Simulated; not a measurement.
# C₂H₉InOS: a spread of methods and bases, part 2 of 2

Gaussian basis; the settings change from run to run. Earlier steps stand in the parts before.

## Step 6: revPBE/def2-SVP

Set apart from the defaults: D4 dispersion, high accuracy.

Contents of in.yaml:

```yaml
crystal:
  periodic: [false, false, false]
  atoms:
    - {symbol: C, position_ang: [-0.109641, 2.187088, 0.197377]}
    - {symbol: In, position_ang: [0.352367, 0.094413, 0.142174]}
    - {symbol: C, position_ang: [0.459217, -1.448353, 1.634029]}
    - {symbol: O, position_ang: [-1.564900, -0.765371, -1.108194]}
    - {symbol: S, position_ang: [1.485177, -0.607440, -1.942989]}
    - {symbol: H, position_ang: [0.811112, 2.772606, 0.188178]}
    - {symbol: H, position_ang: [-0.695807, 2.446093, -0.685376]}
    - {symbol: H, position_ang: [-0.680167, 2.444693, 1.090251]}
    - {symbol: H, position_ang: [1.317492, -1.280956, 2.287061]}
    - {symbol: H, position_ang: [-0.440690, -1.455485, 2.251554]}
    - {symbol: H, position_ang: [0.576342, -2.423675, 1.159801]}
    - {symbol: H, position_ang: [-1.950579, -1.596174, -0.813611]}
    - {symbol: H, position_ang: [-0.948398, -0.987130, -1.831741]}
    - {symbol: H, position_ang: [1.375576, 0.590591, -2.539613]}
basis:
  gaussian: {orbitals: def2-SVP}
hamiltonian: {xc: {name: revPBE}, dispersion: d4}
accuracy: high
output: {forces: true}
```

Run with:

```console
dft run in.yaml --threads 4 --pin off --events-out ev --progress --plain --max-ram 11315MiB
```

Output:

```text
Functional definition: revPBE
  name "revPBE"
  cite "Zhang & Yang, Phys. Rev. Lett. 80, 890 (1998) doi:10.1103/PhysRevLett.80.890"
  cite "Perdew, Burke & Ernzerhof, Phys. Rev. Lett. 77, 3865 (1996) doi:10.1103/PhysRevLett.77.3865"
  parameter kappa = 1.245
  parameter beta = 0.06672455060314922
  exchange = pbe_x(kappa = kappa, mu = beta*pi^2/3)
  correlation = pbe_c(beta = beta)
3179 factors; integrals over basis functions are off by at most 3.2e-8 eV
mean field evaluation 1: about -20250.7002 eV, gradient 9.0e1 eV
mean field evaluation 2: about -20218.2927 eV, gradient 1.4e2 eV
mean field evaluation 4: about -20269.2855 eV, gradient 1.2e1 eV
mean field evaluation 8: about -20269.5957 eV, gradient 5.5e-1 eV
mean field evaluation 16: about -20269.5964 eV, gradient 4.5e-5 eV
mean field -20269.59644263 eV, -744.8939300406 hartree, gradient 4.5e-8 eV, S^2 0.000000; 0 other end points of the search recorded, 0 dependent functions left out
the calculation of the forces begins
reference -20269.59644916 eV, -744.8939302807 hartree; 33, 33 occupied and 98, 98 virtual orbitals, 3179 factors
Total energy: -20270.34157728 eV, -744.9213132340 hartree
Atom 0 at    -0.109641     2.187088     0.197377 Å, force     0.021455    -0.118531    -0.012305 eV/Å
Atom 1 at     0.352367     0.094413     0.142174 Å, force    -0.051756     0.047908     0.154140 eV/Å
Atom 2 at     0.459217    -1.448353     1.634029 Å, force    -0.015286     0.081459    -0.120803 eV/Å
Atom 3 at    -1.564900    -0.765371    -1.108194 Å, force    -0.352237     0.902132     0.277154 eV/Å
Atom 4 at     1.485177    -0.607440    -1.942989 Å, force     0.217892    -0.622428    -0.159024 eV/Å
Atom 5 at     0.811112     2.772606     0.188178 Å, force     0.492409     0.309214    -0.005945 eV/Å
Atom 6 at    -0.695807     2.446093    -0.685376 Å, force    -0.308941     0.139769    -0.470474 eV/Å
Atom 7 at    -0.680167     2.444693     1.090251 Å, force    -0.309316     0.137940     0.481552 eV/Å
Atom 8 at     1.317492    -1.280956     2.287061 Å, force     0.462770     0.094158     0.342162 eV/Å
Atom 9 at    -0.440690    -1.455485     2.251554 Å, force    -0.480519    -0.005243     0.333451 eV/Å
Atom 10 at     0.576342    -2.423675     1.159801 Å, force     0.072364    -0.521058    -0.252635 eV/Å
Atom 11 at    -1.950579    -1.596174    -0.813611 Å, force    -0.192661    -0.654568     0.158265 eV/Å
Atom 12 at    -0.948398    -0.987130    -1.831741 Å, force     0.489323    -0.259079    -0.501572 eV/Å
Atom 13 at     1.375576     0.590591    -2.539613 Å, force    -0.045497     0.468326    -0.223967 eV/Å
Dipole moment:    -0.474192    -0.108326     0.165788 e Å
```

Run time: 11 s. Hardware: 4 threads of Intel Xeon Platinum 8259CL at 2.50GHz, shared host; peak memory 0.5 GiB.

Largest force 1.007 eV/Å, dipole 2.47 D.

## Step 7: r2SCAN/ANO-RCC-VTZP

This run has charge -1, multiplicity 2, D3(BJ) dispersion.

in.yaml: that of step 6 with these lines changed.

```diff
@@ -18,5 +18,5 @@
 basis:
-  gaussian: {orbitals: def2-SVP}
-hamiltonian: {xc: {name: revPBE}, dispersion: d4}
-accuracy: high
-output: {forces: true}
+  gaussian: {orbitals: ANO-RCC-VTZP}
+total_charge: -1
+magnetization: {spin_polarized: true, initial_magnetization: 1}
+hamiltonian: {xc: {name: r2SCAN}, dispersion: d3bj}
```

Launched as before.

Output:

```text
Warning: the engine holds no damping parameters fitted to this dispersion correction and functional, so the run takes those fitted to r2scan beside the three-body term, which d3bj leaves out (hamiltonian.dispersion, under Limitations)
Functional definition: r2SCAN
  name "r2SCAN"
  cite "Furness, Kaplan, Ning, Perdew & Sun, J. Phys. Chem. Lett. 11, 8208 (2020) doi:10.1021/acs.jpclett.0c02405"
  cite "Furness, Kaplan, Ning, Perdew & Sun, J. Phys. Chem. Lett. 11, 9248 (2020) doi:10.1021/acs.jpclett.0c03077"
  parent r2scan
  parameter k0 = 0.174
  parameter k1 = 0.065
  parameter a1 = 4.9479
  exchange = r2scan_x(k0 = k0, k1 = k1, a1 = a1)
  correlation = r2scan_c
2127 factors; their error is unknown
mean field evaluation 1: about -175148.7829 eV, gradient 5.7e1 eV
mean field evaluation 2: about -175122.0752 eV, gradient 8.7e1 eV
mean field evaluation 4: about -175163.4551 eV, gradient 1.1e1 eV
mean field evaluation 8: about -175164.1374 eV, gradient 2.7e-1 eV
mean field evaluation 16: about -175164.0672 eV, gradient 1.1e-3 eV
mean field evaluation 32: about -175162.2526 eV, gradient 5.1e0 eV
mean field -175164.06721819 eV, -6437.1607397995 hartree, gradient 3.2e-5 eV, S^2 0.750659; 7 other end points of the search recorded, 0 dependent functions left out
reference -175164.06726908 eV, -6437.1607416695 hartree; 48, 47 occupied and 270, 271 virtual orbitals, 2127 factors
Total energy: -175164.15943646 eV, -6437.1641287584 hartree
Relativity: scalar
```

It took 77 s on 4 threads of Intel Xeon Platinum 8259CL at 2.50GHz, shared host; peak memory 1.5 GiB.

⟨S²⟩ 0.751.

## Step 8: PBE-QIDH/def2-SVP

This run has atoms shaken by 0.08 Å, density fitting with def2-universal-jkfit, the search for lower states set to full.

Contents of in.yaml:

```yaml
crystal:
  periodic: [false, false, false]
  atoms:
    - {symbol: C, position_ang: [-0.129342, 2.090747, 0.184546]}
    - {symbol: In, position_ang: [0.277195, 0.304915, 0.255467]}
    - {symbol: C, position_ang: [0.345931, -1.552422, 1.622990]}
    - {symbol: O, position_ang: [-1.477063, -0.800729, -1.169392]}
    - {symbol: S, position_ang: [1.530448, -0.522937, -2.000699]}
    - {symbol: H, position_ang: [0.834846, 2.792690, 0.204450]}
    - {symbol: H, position_ang: [-0.701917, 2.396861, -0.671859]}
    - {symbol: H, position_ang: [-0.739069, 2.499911, 1.081206]}
    - {symbol: H, position_ang: [1.286713, -1.446741, 2.357787]}
    - {symbol: H, position_ang: [-0.449586, -1.558946, 2.329095]}
    - {symbol: H, position_ang: [0.575970, -2.493393, 1.314401]}
    - {symbol: H, position_ang: [-1.932159, -1.596349, -0.869021]}
    - {symbol: H, position_ang: [-1.040579, -1.077355, -1.712263]}
    - {symbol: H, position_ang: [1.282995, 0.685726, -2.615182]}
basis:
  gaussian: {orbitals: def2-SVP, fitting: {mean_field: def2-universal-jkfit}}
hamiltonian: {xc: {name: PBE-QIDH}}
scf: {lower_state_search: full}
output: {forces: true}
```

The command is unchanged.

Output:

```text
Functional definition: PBE-QIDH
  name "PBE-QIDH"
  cite "Brémond, Sancho-García, Pérez-Jiménez & Adamo, J. Chem. Phys. 141, 031101 (2014) doi:10.1063/1.4890314"
  cite "Perdew, Burke & Ernzerhof, Phys. Rev. Lett. 77, 3865 (1996) doi:10.1103/PhysRevLett.77.3865"
  parameter a = 3^(-1/3)
  parameter c = 1/3
  exchange = (1 - a)*pbe_x + a*exact_x
  correlation = (1 - c)*pbe_c + c*(mp2_os + mp2_ss)
735 factors; integrals over basis functions are off by at most 3.5e-1 eV
mean field evaluation 1: about -20233.3739 eV, gradient 5.2e1 eV
mean field evaluation 2: about -20233.3749 eV, gradient 5.2e1 eV
mean field evaluation 4: about -20239.3733 eV, gradient 2.5e0 eV
mean field evaluation 8: about -20239.3947 eV, gradient 5.5e-2 eV
mean field evaluation 16: about -20239.3947 eV, gradient 8.3e-6 eV
mean field -20239.39470555 eV, -743.7840366743 hartree, gradient 8.3e-6 eV, S^2 0.000000; 0 other end points of the search recorded, 0 dependent functions left out
12 core orbitals not correlated: weight in the atoms' cores, before any rotation towards them, 1.000 or more for the frozen orbitals, at most 0.000 for the correlated occupied ones
reference -20239.39472049 eV, -743.7840372236 hartree; 21, 21 occupied and 98, 98 virtual orbitals, 735 factors
second order -22.16310929 eV of doubles, -0.00000000 eV of singles
the calculation of the forces begins
Total energy: -20246.78242359 eV, -744.0555303048 hartree
Atom 0 at    -0.129342     2.090747     0.184546 Å, force    -0.430534     9.806527     2.196609 eV/Å
Atom 1 at     0.277195     0.304915     0.255467 Å, force     2.297061   -10.005606    -0.601442 eV/Å
Atom 2 at     0.345931    -1.552422     1.622990 Å, force     2.818328     4.509029     2.219630 eV/Å
Atom 3 at    -1.477063    -0.800729    -1.169392 Å, force   -15.352924     8.415737    18.616022 eV/Å
Atom 4 at     1.530448    -0.522937    -2.000699 Å, force    -0.672954     1.291700     0.800978 eV/Å
Atom 5 at     0.834846     2.792690     0.204450 Å, force    -1.971468    -1.590820    -0.182604 eV/Å
Atom 6 at    -0.701917     2.396861    -0.671859 Å, force    -0.265620     0.077580    -0.773222 eV/Å
Atom 7 at    -0.739069     2.499911     1.081206 Å, force     0.911825    -0.735855    -1.290579 eV/Å
Atom 8 at     1.286713    -1.446741     2.357787 Å, force    -1.788893     0.415964    -1.464349 eV/Å
Atom 9 at    -0.449586    -1.558946     2.329095 Å, force    -1.219208    -0.091352     0.553213 eV/Å
Atom 10 at     0.575970    -2.493393     1.314401 Å, force     0.132341    -3.105129    -2.020021 eV/Å
Atom 11 at    -1.932159    -1.596349    -0.869021 Å, force    -0.146174     0.512185     0.380958 eV/Å
Atom 12 at    -1.040579    -1.077355    -1.712263 Å, force    15.492500    -8.696807   -18.782235 eV/Å
Atom 13 at     1.282995     0.685726    -2.615182 Å, force     0.195719    -0.803152     0.347041 eV/Å
Dipole moment:    -0.725659     0.230302     0.477325 e Å
```

Wall time 7.5 s (4 threads of Intel Xeon Platinum 8259CL at 2.50GHz, shared host); peak memory 0.28 GiB.

Largest force 25.854 eV/Å, dipole 4.32 D.

## Step 9: The runs in one table

```csv
level,charge,multiplicity,geometry,functions,energy (eV),time
LC-wPBE/ANO-RCC-VTZP,-1,2,shaken,318,-175148.987,41 s
revPBE0/def2-SVP,1,2,relaxed,131,-20260.374,16 s
RPA/def2-TZVPD,0,3,relaxed,297,-20238.333,2.8 min
wB97/ANO-RCC-VTZP,0,1,relaxed,318,-175181.712,40 s
revPBE/def2-SVP,0,1,relaxed,131,-20270.342,11 s
r2SCAN/ANO-RCC-VTZP,-1,2,relaxed,318,-175164.159,77 s
PBE-QIDH/def2-SVP,0,1,shaken,131,-20246.782,7.5 s
```

## Step 10: What came out

The summary covers parts 1 to 2.

```
                                         quantity                     value
                                             runs                         7
                                         quickest  PBE-QIDH/def2-SVP, 7.5 s
                                          slowest   RPA/def2-TZVPD, 2.8 min
spread of total energies, same state and geometry               154911.4 eV
                  dipole, same state and geometry            2.47 to 2.67 D
```

**Reading.** Run time spans a factor of 23, from PBE-QIDH/def2-SVP to RPA/def2-TZVPD. The jobs differ in tasks and options as well as level. Total energies at one charge and spin differ by 154911 eV between levels, so only differences within one level mean anything. Some of these runs are scalar-relativistic and others not, which shifts the totals of all-electron atoms past neon by several eV an atom and more; core potentials, where a basis has them, take the core out of the total altogether. At the PBE0-D4/def2-TZVP geometry and in the same state, the sound runs without point charges leave forces up to 1.01 eV/Å (revPBE/def2-SVP), against 25.9 eV/Å where the atoms were moved.
